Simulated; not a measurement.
# CH₆OSSi₂: one molecule under many settings

Aim: run CH₆OSSi₂ under a spread of inputs, and see what each costs and gives.

Program: an electronic-structure code, Gaussian basis. Level of theory: the settings change from run to run. These are calculated values, not measurements.

## 1. The relaxed structure

The structure was relaxed beforehand with PBE0-D4 in a triple-zeta def2 set.

SMILES `CS[Si]O[SiH3]`, 11 atoms, charge 0, spin multiplicity 1.

Atoms are counted from 1 here; the program's logs count them from 0.

Bond lengths: C1–S2 1.812 Å, C1–H6 1.088 Å, C1–H7 1.089 Å, C1–H8 1.089 Å, S2–Si3 2.139 Å, Si3–O4 1.654 Å, O4–Si5 1.647 Å, Si5–H9 1.483 Å, Si5–H10 1.486 Å, Si5–H11 1.483 Å. Angles: S2–C1–H6 110.3°, S2–C1–H7 108.6°, S2–C1–H8 108.7°, H6–C1–H7 109.9°, H6–C1–H8 109.9°, H7–C1–H8 109.4°, C1–S2–Si3 108.5°, S2–Si3–O4 101.9°, Si3–O4–Si5 140.1°, O4–Si5–H9 108.6°, O4–Si5–H10 110.4°, O4–Si5–H11 108.6°, H9–Si5–H10 109.7°, H9–Si5–H11 109.7°, H10–Si5–H11 109.7°.

## 2. wB97X-V/6-31G*

in.yaml

```yaml
crystal:
  periodic: [false, false, false]
  atoms:
    - {symbol: C, position_ang: [0.072136, 1.983342, -1.016798]}
    - {symbol: S, position_ang: [-0.534364, 0.863907, -2.305500]}
    - {symbol: Si, position_ang: [-0.660077, -1.108321, -1.485900]}
    - {symbol: O, position_ang: [-0.140036, -0.865856, 0.065560]}
    - {symbol: Si, position_ang: [0.126858, -1.709433, 1.454542]}
    - {symbol: H, position_ang: [0.234121, 1.437739, -0.089181]}
    - {symbol: H, position_ang: [-0.667276, 2.767856, -0.861614]}
    - {symbol: H, position_ang: [1.007420, 2.428838, -1.353020]}
    - {symbol: H, position_ang: [1.560155, -1.586285, 1.816134]}
    - {symbol: H, position_ang: [-0.221413, -3.141628, 1.265947]}
    - {symbol: H, position_ang: [-0.711925, -1.127162, 2.530431]}
basis:
  gaussian: {orbitals: "6-31G*"}
hamiltonian: {xc: {name: wB97X-V}}
output: {forces: true}
```

Command:

```bash
dft run in.yaml --threads 4 --pin off --events-out ev --progress --plain --max-ram 10444MiB
```

Output (excerpt; [...] marks lines left out):

```text
Functional definition: wB97X-V
  name "wB97X-V"
  cite "Mardirossian & Head-Gordon, Phys. Chem. Chem. Phys. 16, 9904 (2014) doi:10.1039/C3CP54374A"
  cite "Becke, J. Chem. Phys. 107, 8554 (1997) doi:10.1063/1.475007"
  cite "Vydrov & Van Voorhis, J. Chem. Phys. 133, 244103 (2010) doi:10.1063/1.3521275"
[...]
      + integral(e_c_pw_opposite_spin*poly(b97_u_opposite, cos0, cos1)) + vv10(b, c)
960 factors; integrals over basis functions are off by at most 9.6e-4 eV
291 factors; integrals over basis functions are off by at most 3.8e-6 eV
[...]
mean field -29767.57403826 eV, -1093.9381687198 hartree, gradient 2.2e-5 eV, S^2 0.000000; 0 other end points of the search recorded, 0 dependent functions left out
[...]
reference -29767.57403639 eV, -1093.9381686510 hartree; 32, 32 occupied and 67, 67 virtual orbitals, 960 factors
Total energy: -29767.57403639 eV, -1093.9381686510 hartree
Atom 0 at     0.072136     1.983342    -1.016798 Å, force     0.014131     0.029500     0.028654 eV/Å
Atom 1 at    -0.534364     0.863907    -2.305500 Å, force    -0.095568    -0.141629    -0.225232 eV/Å
Atom 2 at    -0.660077    -1.108321    -1.485900 Å, force    -0.141035    -0.143742    -0.372034 eV/Å
Atom 3 at    -0.140036    -0.865856     0.065560 Å, force     0.020311     0.428803    -0.196774 eV/Å
Atom 4 at     0.126858    -1.709433     1.454542 Å, force     0.096506    -0.247673     0.462653 eV/Å
Atom 5 at     0.234121     1.437739    -0.089181 Å, force     0.042246    -0.035871     0.168237 eV/Å
Atom 6 at    -0.667276     2.767856    -0.861614 Å, force    -0.078311     0.114123     0.052632 eV/Å
Atom 7 at     1.007420     2.428838    -1.353020 Å, force     0.129301     0.072131    -0.009580 eV/Å
Atom 8 at     1.560155    -1.586285     1.816134 Å, force     0.023628    -0.021355     0.030036 eV/Å
Atom 9 at    -0.221413    -3.141628     1.265947 Å, force    -0.001593    -0.038833     0.021504 eV/Å
Atom 10 at    -0.711925    -1.127162     2.530431 Å, force    -0.009617    -0.015454     0.039902 eV/Å
Dipole moment:     0.157573     0.049104     0.484154 e Å
```

Wall time 3.8 s (4 threads of Intel Xeon Platinum 8488C, shared host); peak memory 0.32 GiB.

Largest force 0.534 eV/Å, dipole 2.46 D.

## 3. B97M-V/cc-pVDZ

This run has multiplicity 3, coordinates scaled by 1.25.

in.yaml

```yaml
crystal:
  periodic: [false, false, false]
  atoms:
    - {symbol: C, position_ang: [0.090170, 2.479178, -1.270997]}
    - {symbol: S, position_ang: [-0.667954, 1.079883, -2.881875]}
    - {symbol: Si, position_ang: [-0.825096, -1.385402, -1.857375]}
    - {symbol: O, position_ang: [-0.175046, -1.082320, 0.081950]}
    - {symbol: Si, position_ang: [0.158572, -2.136791, 1.818178]}
    - {symbol: H, position_ang: [0.292652, 1.797173, -0.111477]}
    - {symbol: H, position_ang: [-0.834095, 3.459821, -1.077018]}
    - {symbol: H, position_ang: [1.259275, 3.036047, -1.691274]}
    - {symbol: H, position_ang: [1.950194, -1.982856, 2.270168]}
    - {symbol: H, position_ang: [-0.276766, -3.927035, 1.582434]}
    - {symbol: H, position_ang: [-0.889907, -1.408953, 3.163038]}
basis:
  gaussian: {orbitals: cc-pVDZ}
magnetization: {spin_polarized: true, initial_magnetization: 2}
hamiltonian: {xc: {name: B97M-V}}
```

The command is unchanged.

Output (excerpt; [...] marks lines left out):

```text
Functional definition: B97M-V
  name "B97M-V"
  cite "Mardirossian & Head-Gordon, J. Chem. Phys. 142, 074111 (2015) doi:10.1063/1.4907719"
  cite "Becke, J. Chem. Phys. 107, 8554 (1997) doi:10.1063/1.475007"
  cite "Vydrov & Van Voorhis, J. Chem. Phys. 133, 244103 (2010) doi:10.1063/1.3521275"
  # Of w^i u^j: cxij and so on, Table III.
[...]
  gx(w, u) = cx00 + cx01*u + cx02*u^2 + (cx10 + cx11*u)*w
  gss(w, u) = css00 + css02*u^2 + css10*w + (css32*w^3 + css42*w^4)*u^2
  gos(w, u) = cos00 + cos01*u + cos03*u^3 + cos10*w + cos32*w^3*u^2
[...]
      + integral(e_c_pw_mod_opposite_spin*gos(b97_w_opposite, b97_u_opposite)) + vv10(b, c)
1390 factors; their error is unknown
[...]
mean field -29755.98864438 eV, -1093.5124133474 hartree, gradient 5.0e-6 eV, S^2 2.013947; 10 other end points of the search recorded, 0 dependent functions left out
reference -29755.98871452 eV, -1093.5124159251 hartree; 33, 31 occupied and 79, 81 virtual orbitals, 1390 factors
Total energy: -29755.98871452 eV, -1093.5124159251 hartree
```

Run time: 27 s. Hardware: 4 threads of Intel Xeon Platinum 8488C, shared host; peak memory 0.53 GiB.

⟨S²⟩ 2.014.

## 4. BHLYP/pcseg-2

Set apart from the defaults: a grid of angular degree 11, a point charge of 0.50 e beside it.

in.yaml

```yaml
crystal:
  periodic: [false, false, false]
  atoms:
    - {symbol: C, position_ang: [0.072136, 1.983342, -1.016798]}
    - {symbol: S, position_ang: [-0.534364, 0.863907, -2.305500]}
    - {symbol: Si, position_ang: [-0.660077, -1.108321, -1.485900]}
    - {symbol: O, position_ang: [-0.140036, -0.865856, 0.065560]}
    - {symbol: Si, position_ang: [0.126858, -1.709433, 1.454542]}
    - {symbol: H, position_ang: [0.234121, 1.437739, -0.089181]}
    - {symbol: H, position_ang: [-0.667276, 2.767856, -0.861614]}
    - {symbol: H, position_ang: [1.007420, 2.428838, -1.353020]}
    - {symbol: H, position_ang: [1.560155, -1.586285, 1.816134]}
    - {symbol: H, position_ang: [-0.221413, -3.141628, 1.265947]}
    - {symbol: H, position_ang: [-0.711925, -1.127162, 2.530431]}
basis:
  gaussian: {orbitals: pcseg-2, final_grid: {core_spheres: 5, valence_spheres: 4, degree: 11}, point_charges: [{charge: 0.50, position_ang: [5.006, 0.359, 0.046]}]}
hamiltonian: {xc: {name: BHLYP}}
output: {forces: true}
```

Launched as before.

Output (excerpt; [...] marks lines left out):

```text
Functional definition: BHLYP
  name "BHLYP"
  cite "Becke, J. Chem. Phys. 98, 1372 (1993) doi:10.1063/1.464304"
  cite "Becke, Phys. Rev. A 38, 3098 (1988) doi:10.1103/PhysRevA.38.3098"
  cite "Lee, Yang & Parr, Phys. Rev. B 37, 785 (1988) doi:10.1103/PhysRevB.37.785"
[...]
1603 factors; their error is unknown
[...]
mean field -29775.37920995 eV, -1094.2250034888 hartree, gradient 5.7e-5 eV, S^2 0.000000; 0 other end points of the search recorded, 0 dependent functions left out
[...]
reference -29775.37956061 eV, -1094.2250163751 hartree; 32, 32 occupied and 214, 214 virtual orbitals, 1603 factors
Total energy: -29775.37956061 eV, -1094.2250163751 hartree
Atom 0 at     0.072136     1.983342    -1.016798 Å, force     0.117849     0.266744     0.287759 eV/Å
Atom 1 at    -0.534364     0.863907    -2.305500 Å, force     0.007525    -0.101172    -0.067953 eV/Å
Atom 2 at    -0.660077    -1.108321    -1.485900 Å, force     0.062169     0.131097     0.289398 eV/Å
Atom 3 at    -0.140036    -0.865856     0.065560 Å, force     0.062191    -0.373994     0.035916 eV/Å
Atom 4 at     0.126858    -1.709433     1.454542 Å, force    -0.277869     0.041192    -0.036056 eV/Å
Atom 5 at     0.234121     1.437739    -0.089181 Å, force    -0.102670     0.154796    -0.313559 eV/Å
Atom 6 at    -0.667276     2.767856    -0.861614 Å, force     0.281083    -0.225305    -0.039438 eV/Å
Atom 7 at     1.007420     2.428838    -1.353020 Å, force    -0.303857    -0.069173     0.101972 eV/Å
Atom 8 at     1.560155    -1.586285     1.816134 Å, force    -0.188944    -0.004919    -0.085486 eV/Å
Atom 9 at    -0.221413    -3.141628     1.265947 Å, force     0.125647     0.302001     0.040865 eV/Å
Atom 10 at    -0.711925    -1.127162     2.530431 Å, force     0.219685    -0.115697    -0.213164 eV/Å
Dipole moment:    -0.009321     0.033754     0.373024 e Å
```

Wall time 2.7 s (4 threads of Intel Xeon Platinum 8488C, shared host); peak memory 0.74 GiB.

Largest force 0.410 eV/Å, dipole 1.80 D.

## 5. B2GP-PLYP/def2-mTZVPP

Edit in.yaml of step 4 so:

```diff
@@ -15,4 +15,3 @@
 basis:
-  gaussian: {orbitals: pcseg-2, final_grid: {core_spheres: 5, valence_spheres: 4, degree: 11}, point_charges: [{charge: 0.50, position_ang: [5.006, 0.359, 0.046]}]}
-hamiltonian: {xc: {name: BHLYP}}
-output: {forces: true}
+  gaussian: {orbitals: def2-mTZVPP}
+hamiltonian: {xc: {name: B2GP-PLYP}}
```

The command is unchanged.

Output (excerpt; [...] marks lines left out):

```text
Functional definition: B2GP-PLYP
  name "B2GP-PLYP"
  cite "Karton, Tarnopolsky, Lamère, Schatz & Martin, J. Phys. Chem. A 112, 12868 (2008) doi:10.1021/jp801805p"
  cite "Becke, Phys. Rev. A 38, 3098 (1988) doi:10.1103/PhysRevA.38.3098"
  cite "Lee, Yang & Parr, Phys. Rev. B 37, 785 (1988) doi:10.1103/PhysRevB.37.785"
[...]
1422 factors; integrals over basis functions are off by at most 1.5e-3 eV
[...]
mean field -29750.58137606 eV, -1093.3136999017 hartree, gradient 7.2e-6 eV, S^2 0.000000; 0 other end points of the search recorded, 0 dependent functions left out
17 core orbitals not correlated: weight in the atoms' cores, before any rotation towards them, 1.000 or more for the frozen orbitals, at most 0.000 for the correlated occupied ones
reference -29750.58151207 eV, -1093.3137049003 hartree; 15, 15 occupied and 122, 122 virtual orbitals, 1422 factors
second order -22.12465429 eV of doubles, -0.00000000 eV of singles
Total energy: -29758.54638762 eV, -1093.6064086777 hartree
```

It took 2.3 s on 4 threads of Intel Xeon Platinum 8488C, shared host; peak memory 0.38 GiB.

## 6. SPW92/6-31G*

Set apart from the defaults: a grid of angular degree 23, the search for lower states set to light.

Edit in.yaml of step 5 so:

```diff
@@ -15,3 +15,5 @@
 basis:
-  gaussian: {orbitals: def2-mTZVPP}
-hamiltonian: {xc: {name: B2GP-PLYP}}
+  gaussian: {orbitals: "6-31G*", final_grid: {core_spheres: 8, valence_spheres: 7, degree: 23}}
+hamiltonian: {xc: {name: SPW92}}
+scf: {lower_state_search: light}
+output: {forces: true}
```

The command is unchanged.

Output (excerpt; [...] marks lines left out):

```text
Functional definition: SPW92
  name "SPW92"
  cite "Dirac, Proc. Camb. Phil. Soc. 26, 376 (1930) doi:10.1017/S0305004100016108"
  cite "Slater, Phys. Rev. 81, 385 (1951) doi:10.1103/PhysRev.81.385"
  cite "Perdew & Wang, Phys. Rev. B 45, 13244 (1992) doi:10.1103/PhysRevB.45.13244"
[...]
1188 factors; their error is unknown
[...]
mean field -29646.80348845 eV, -1089.4999328752 hartree, gradient 5.4e-5 eV, S^2 0.000000; 0 other end points of the search recorded, 0 dependent functions left out
[...]
reference -29646.80352615 eV, -1089.4999342608 hartree; 32, 32 occupied and 67, 67 virtual orbitals, 1188 factors
Total energy: -29646.80352615 eV, -1089.4999342608 hartree
Atom 0 at     0.072136     1.983342    -1.016798 Å, force    -0.142949    -0.219385    -0.328395 eV/Å
Atom 1 at    -0.534364     0.863907    -2.305500 Å, force    -0.028495     0.102189    -0.160979 eV/Å
Atom 2 at    -0.660077    -1.108321    -1.485900 Å, force    -0.172721    -0.315078    -0.367406 eV/Å
Atom 3 at    -0.140036    -0.865856     0.065560 Å, force     0.090682     0.499758    -0.009779 eV/Å
Atom 4 at     0.126858    -1.709433     1.454542 Å, force     0.017375    -0.061859     0.092128 eV/Å
Atom 5 at     0.234121     1.437739    -0.089181 Å, force     0.085493    -0.311579     0.493621 eV/Å
Atom 6 at    -0.667276     2.767856    -0.861614 Å, force    -0.291017     0.323995     0.083687 eV/Å
Atom 7 at     1.007420     2.428838    -1.353020 Å, force     0.385426     0.187048    -0.116179 eV/Å
Atom 8 at     1.560155    -1.586285     1.816134 Å, force     0.272237     0.004246     0.094964 eV/Å
Atom 9 at    -0.221413    -3.141628     1.265947 Å, force    -0.063522    -0.298475    -0.009533 eV/Å
Atom 10 at    -0.711925    -1.127162     2.530431 Å, force    -0.152509     0.089139     0.227873 eV/Å
Dipole moment:     0.164386     0.130351     0.455022 e Å
```

Wall time 0.45 s (4 threads of Intel Xeon Platinum 8488C, shared host).

Largest force 0.590 eV/Å, dipole 2.41 D.

(Continued in part 2 of 2.)
